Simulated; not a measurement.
# C5H8OS: one molecule under many settings, part 2 of 2

Gaussian basis; the settings change from run to run. Earlier steps stand in the parts before.

### Step 8. CAM-B3LYP/def2-SVPD

in.yaml reads:

```yaml
crystal:
  periodic: [false, false, false]
  atoms:
    - {symbol: O, position_ang: [-1.346202, 0.896651, -2.048517]}
    - {symbol: C, position_ang: [-0.526253, 0.644720, -1.202196]}
    - {symbol: C, position_ang: [0.023104, -0.745071, -0.990907]}
    - {symbol: C, position_ang: [-0.182154, -1.263840, 0.433658]}
    - {symbol: C, position_ang: [0.386185, -0.326505, 1.482241]}
    - {symbol: S, position_ang: [-0.387622, 1.301195, 1.435001]}
    - {symbol: C, position_ang: [0.016515, 1.710721, -0.281197]}
    - {symbol: H, position_ang: [1.099499, -0.707866, -1.204696]}
    - {symbol: H, position_ang: [-0.442539, -1.406922, -1.721810]}
    - {symbol: H, position_ang: [-1.251299, -1.400675, 0.618137]}
    - {symbol: H, position_ang: [0.290683, -2.247446, 0.527229]}
    - {symbol: H, position_ang: [1.469563, -0.214120, 1.366480]}
    - {symbol: H, position_ang: [0.201827, -0.708114, 2.488759]}
    - {symbol: H, position_ang: [1.102429, 1.801841, -0.389153]}
    - {symbol: H, position_ang: [-0.453747, 2.665443, -0.513028]}
basis:
  gaussian: {orbitals: def2-SVPD}
hamiltonian: {xc: {name: CAM-B3LYP}}
output: {forces: true}
```

Run with:

```
dft run in.yaml --threads 2 --pin off --events-out ev --progress --plain --max-ram 22528MiB --backend cpu
```

Output:

```text
Functional definition: CAM-B3LYP
  name "CAM-B3LYP"
  cite "Yanai, Tew & Handy, Chem. Phys. Lett. 393, 51 (2004) doi:10.1016/j.cplett.2004.06.011"
  cite "Iikura, Tsuneda, Yanai & Hirao, J. Chem. Phys. 115, 3540 (2001) doi:10.1063/1.1383587"
  cite "Becke, Phys. Rev. A 38, 3098 (1988) doi:10.1103/PhysRevA.38.3098"
  cite "Lee, Yang & Parr, Phys. Rev. B 37, 785 (1988) doi:10.1103/PhysRevB.37.785"
  cite "Vosko, Wilk & Nusair, Can. J. Phys. 58, 1200 (1980) doi:10.1139/p80-159"
  parameter alpha = 0.19
  parameter beta = 0.46
  parameter omega = 0.33/bohr
  parameter ac = 0.81
  # Exact exchange under (alpha + beta erf(omega r))/r, Becke's under what is left of 1/r.
  exchange = (1 - alpha - beta)*b88_x + beta*b88_x_sr(omega) + alpha*exact_x + beta*exact_x_lr(omega)
  correlation = (1 - ac)*vwn5_c + ac*lyp_c
1817 factors; their error is unknown
694 factors; integrals over basis functions are off by at most 2.3e-5 eV
mean field evaluation 1: about -18179.4161 eV, gradient 5.7e1 eV
mean field evaluation 2: about -18177.0022 eV, gradient 7.0e1 eV
mean field evaluation 4: about -18186.1960 eV, gradient 3.9e0 eV
mean field evaluation 8: about -18186.2297 eV, gradient 8.3e-2 eV
mean field evaluation 16: about -18186.2307 eV, gradient 2.2e-4 eV
mean field -18186.23070143 eV, -668.3316512077 hartree, gradient 4.1e-5 eV, S^2 0.000000; 0 other end points of the search recorded, 0 dependent functions left out
the calculation of the forces begins
reference -18186.23085701 eV, -668.3316569253 hartree; 31, 31 occupied and 183, 183 virtual orbitals, 1817 factors
Total energy: -18186.23085701 eV, -668.3316569253 hartree
Atom 0 at    -1.346202     0.896651    -2.048517 Å, force    -0.175758     0.054268    -0.202219 eV/Å
Atom 1 at    -0.526253     0.644720    -1.202196 Å, force     0.135836    -0.008733     0.037622 eV/Å
Atom 2 at     0.023104    -0.745071    -0.990907 Å, force    -0.034444    -0.022452     0.005801 eV/Å
Atom 3 at    -0.182154    -1.263840     0.433658 Å, force     0.049188     0.010219    -0.024877 eV/Å
Atom 4 at     0.386185    -0.326505     1.482241 Å, force     0.013578    -0.105211     0.061242 eV/Å
Atom 5 at    -0.387622     1.301195     1.435001 Å, force    -0.169163     0.262238     0.310701 eV/Å
Atom 6 at     0.016515     1.710721    -0.281197 Å, force    -0.059751     0.019968    -0.065952 eV/Å
Atom 7 at     1.099499    -0.707866    -1.204696 Å, force     0.164083     0.002665    -0.050831 eV/Å
Atom 8 at    -0.442539    -1.406922    -1.721810 Å, force    -0.083351    -0.108924    -0.128295 eV/Å
Atom 9 at    -1.251299    -1.400675     0.618137 Å, force    -0.173569    -0.037861     0.033317 eV/Å
Atom 10 at     0.290683    -2.247446     0.527229 Å, force     0.067341    -0.142829     0.010445 eV/Å
Atom 11 at     1.469563    -0.214120     1.366480 Å, force     0.178733    -0.005404    -0.023869 eV/Å
Atom 12 at     0.201827    -0.708114     2.488759 Å, force    -0.015592    -0.090552     0.156516 eV/Å
Atom 13 at     1.102429     1.801841    -0.389153 Å, force     0.178539     0.008167    -0.049498 eV/Å
Atom 14 at    -0.453747     2.665443    -0.513028 Å, force    -0.075670     0.164440    -0.070104 eV/Å
Dipole moment:     0.586203    -0.385914     0.285189 e Å
```

Run time: 13 s. Hardware: 2 threads of AMD EPYC 7R13, shared host; peak memory 0.94 GiB.

Largest force 0.440 eV/Å, dipole 3.64 D.

### Step 9. RPA/cc-pVTZ

This run has charge +1, multiplicity 2, restricted open-shell orbitals.

in.yaml: that of step 8 with these lines changed.

```diff
@@ -19,4 +19,6 @@
 basis:
-  gaussian: {orbitals: def2-SVPD}
-hamiltonian: {xc: {name: CAM-B3LYP}}
-output: {forces: true}
+  gaussian: {orbitals: cc-pVTZ}
+total_charge: 1
+magnetization: {spin_polarized: false, initial_magnetization: 1}
+hamiltonian: {xc: {name: r2SCAN}}
+correlation: {method: rpa}
```

Run with:

```
dft run in.yaml --threads 2 --pin off --events-out ev --progress --plain --max-ram 22528MiB --backend cuda --devices 0, --max-vram 18GiB
```

Output:

```text
Functional definition: r2SCAN
  name "r2SCAN"
  cite "Furness, Kaplan, Ning, Perdew & Sun, J. Phys. Chem. Lett. 11, 8208 (2020) doi:10.1021/acs.jpclett.0c02405"
  cite "Furness, Kaplan, Ning, Perdew & Sun, J. Phys. Chem. Lett. 11, 9248 (2020) doi:10.1021/acs.jpclett.0c03077"
  parent r2scan
  parameter k0 = 0.174
  parameter k1 = 0.065
  parameter a1 = 4.9479
  exchange = r2scan_x(k0 = k0, k1 = k1, a1 = a1)
  correlation = r2scan_c
1875 factors; integrals over basis functions are off by at most 1.1e-3 eV
mean field evaluation 1: about -18162.2172 eV, gradient 1.0e2 eV
mean field evaluation 2: about -18162.2147 eV, gradient 1.0e2 eV
mean field evaluation 4: about -18174.5292 eV, gradient 7.3e1 eV
mean field evaluation 8: about -18187.8357 eV, gradient 5.7e0 eV
mean field evaluation 16: about -18187.9479 eV, gradient 2.4e-2 eV
mean field evaluation 32: about -18187.2799 eV, gradient 7.8e0 eV
mean field evaluation 64: about -18186.2268 eV, gradient 8.7e0 eV
mean field -18187.94785248 eV, -668.3947553447 hartree, gradient 2.4e-6 eV, S^2 0.750000; 3 other end points of the search recorded, 0 dependent functions left out
mean field evaluation 96: about -18128.6222 eV, gradient 3.6e-1 eV
11 core orbitals not correlated: weight in the atoms' cores, before any rotation towards them, 1.000 or more for the frozen orbitals, at most 0.000 for the correlated occupied ones
reference -18126.31982309 eV, -666.1299670379 hartree; 20, 19 occupied and 295, 296 virtual orbitals, 1875 factors
Total energy: -18178.81491167 eV, -668.0591259605 hartree
```

It took 19 s on 1 × H100 (card shared with other runs) with 2 threads of AMD EPYC 7R13, shared host; peak host memory 1.6 GiB.

### Step 10. RPBE/aug-cc-pVTZ

Options: D3(BJ) with three-body dispersion.

in.yaml: that of step 9 with these lines changed.

```diff
@@ -19,6 +19,4 @@
 basis:
-  gaussian: {orbitals: cc-pVTZ}
-total_charge: 1
-magnetization: {spin_polarized: false, initial_magnetization: 1}
-hamiltonian: {xc: {name: r2SCAN}}
-correlation: {method: rpa}
+  gaussian: {orbitals: aug-cc-pVTZ}
+hamiltonian: {xc: {name: RPBE}, dispersion: d3bjatm}
+output: {forces: true}
```

Launched as before.

Output:

```text
Functional definition: RPBE
  name "RPBE"
  cite "Hammer, Hansen & Nørskov, Phys. Rev. B 59, 7413 (1999) doi:10.1103/PhysRevB.59.7413"
  cite "Perdew, Burke & Ernzerhof, Phys. Rev. Lett. 77, 3865 (1996) doi:10.1103/PhysRevLett.77.3865"
  parameter kappa = 0.804
  parameter beta = 0.06672455060314922
  exchange = rpbe_x(kappa = kappa, mu = beta*pi^2/3)
  correlation = pbe_c(beta = beta)
2053 factors; their error is unknown
mean field evaluation 1: about -18178.7486 eV, gradient 9.7e1 eV
mean field evaluation 2: about -18065.2497 eV, gradient 2.1e2 eV
mean field evaluation 4: about -18199.5061 eV, gradient 2.0e1 eV
mean field evaluation 8: about -18200.4005 eV, gradient 6.0e-1 eV
mean field evaluation 16: about -18200.3387 eV, gradient 4.8e-3 eV
mean field -18200.33866200 eV, -668.8501091957 hartree, gradient 3.6e-5 eV, S^2 0.000000; 0 other end points of the search recorded, 0 dependent functions left out
the calculation of the forces begins
reference -18200.33873920 eV, -668.8501120329 hartree; 31, 31 occupied and 479, 479 virtual orbitals, 2053 factors
Total energy: -18202.38304558 eV, -668.9252389068 hartree
Atom 0 at    -1.346202     0.896651    -2.048517 Å, force    -1.100913     0.341313    -1.115895 eV/Å
Atom 1 at    -0.526253     0.644720    -1.202196 Å, force     0.745382    -0.250066     0.813368 eV/Å
Atom 2 at     0.023104    -0.745071    -0.990907 Å, force     0.087619    -0.075950    -0.051379 eV/Å
Atom 3 at    -0.182154    -1.263840     0.433658 Å, force    -0.056694    -0.075535     0.053333 eV/Å
Atom 4 at     0.386185    -0.326505     1.482241 Å, force     0.158473    -0.159091     0.058744 eV/Å
Atom 5 at    -0.387622     1.301195     1.435001 Å, force    -0.300636     0.221668     0.349140 eV/Å
Atom 6 at     0.016515     1.710721    -0.281197 Å, force     0.177214     0.167106    -0.147246 eV/Å
Atom 7 at     1.099499    -0.707866    -1.204696 Å, force     0.201728     0.009681    -0.010035 eV/Å
Atom 8 at    -0.442539    -1.406922    -1.721810 Å, force    -0.087039    -0.135242    -0.128798 eV/Å
Atom 9 at    -1.251299    -1.400675     0.618137 Å, force    -0.190248     0.004652     0.024734 eV/Å
Atom 10 at     0.290683    -2.247446     0.527229 Å, force     0.103273    -0.199785     0.028589 eV/Å
Atom 11 at     1.469563    -0.214120     1.366480 Å, force     0.185594     0.036684    -0.048674 eV/Å
Atom 12 at     0.201827    -0.708114     2.488759 Å, force    -0.046407    -0.054227     0.181332 eV/Å
Atom 13 at     1.102429     1.801841    -0.389153 Å, force     0.207642     0.001477     0.003935 eV/Å
Atom 14 at    -0.453747     2.665443    -0.513028 Å, force    -0.084989     0.167316    -0.011148 eV/Å
Dipole moment:     0.537116    -0.364586     0.262280 e Å
```

Wall time 4.3 s (1 × H100 (card shared with other runs) with 2 threads of AMD EPYC 7R13, shared host); peak host memory 1.1 GiB.

Largest force 1.604 eV/Å, dipole 3.36 D.

### Step 11. The runs in one table

| level | charge | multiplicity | geometry | functions | energy (eV) | time |
| --- | --- | --- | --- | --- | --- | --- |
| wB97M-V/cc-pVTZ-DK | 0 | 1 | relaxed | 326 | -18230.208 | 22 s |
| B3LYP5/cc-pVDZ | 0 | 1 | shaken, point charge | 142 | -18189.592 | 6.5 s |
| B3LYP/aug-pcseg-2 | 0 | 1 | relaxed | 510 | -18202.730 | 4.4 s |
| r2SCAN/cc-pVTZ | 0 | 3 | relaxed | 326 | -18190.434 | 9.5 s |
| PBE-QIDH/def2-TZVPP | 0 | 1 | relaxed | 340 | -18185.489 | 11 s |
| PBEsol/def2-TZVPD | 0 | 3 | relaxed | 343 | -18137.389 | 11 s |
| CAM-B3LYP/def2-SVPD | 0 | 1 | relaxed | 214 | -18186.231 | 13 s |
| RPA/cc-pVTZ | 1 | 2 | relaxed | 326 | -18178.815 | 19 s |
| RPBE/aug-cc-pVTZ | 0 | 1 | relaxed | 510 | -18202.383 | 4.3 s |

### Step 12. Results

This closing draws on all 2 parts.

| quantity | value |
| --- | --- |
| runs | 9 |
| quickest | RPBE/aug-cc-pVTZ, 4.3 s |
| slowest | wB97M-V/cc-pVTZ-DK, 22 s |
| spread of total energies, same state and geometry | 44.7 eV |
| dipole, same state and geometry | 3.36 to 3.64 D |

In words: wB97M-V/cc-pVTZ-DK took 5 times as long as RPBE/aug-cc-pVTZ. The jobs differ in tasks and options as well as level. Some of these runs are scalar-relativistic and others not, which shifts the totals of all-electron atoms past neon by eV; core potentials, where a basis has them, take the core out of the total altogether. At the PBE0-D4/def2-TZVP geometry and in the same state, runs without warnings or point charges leave forces up to 1.60 eV/Å (RPBE/aug-cc-pVTZ). At that geometry and state the dipole changes by 8 % between the lowest and highest value.
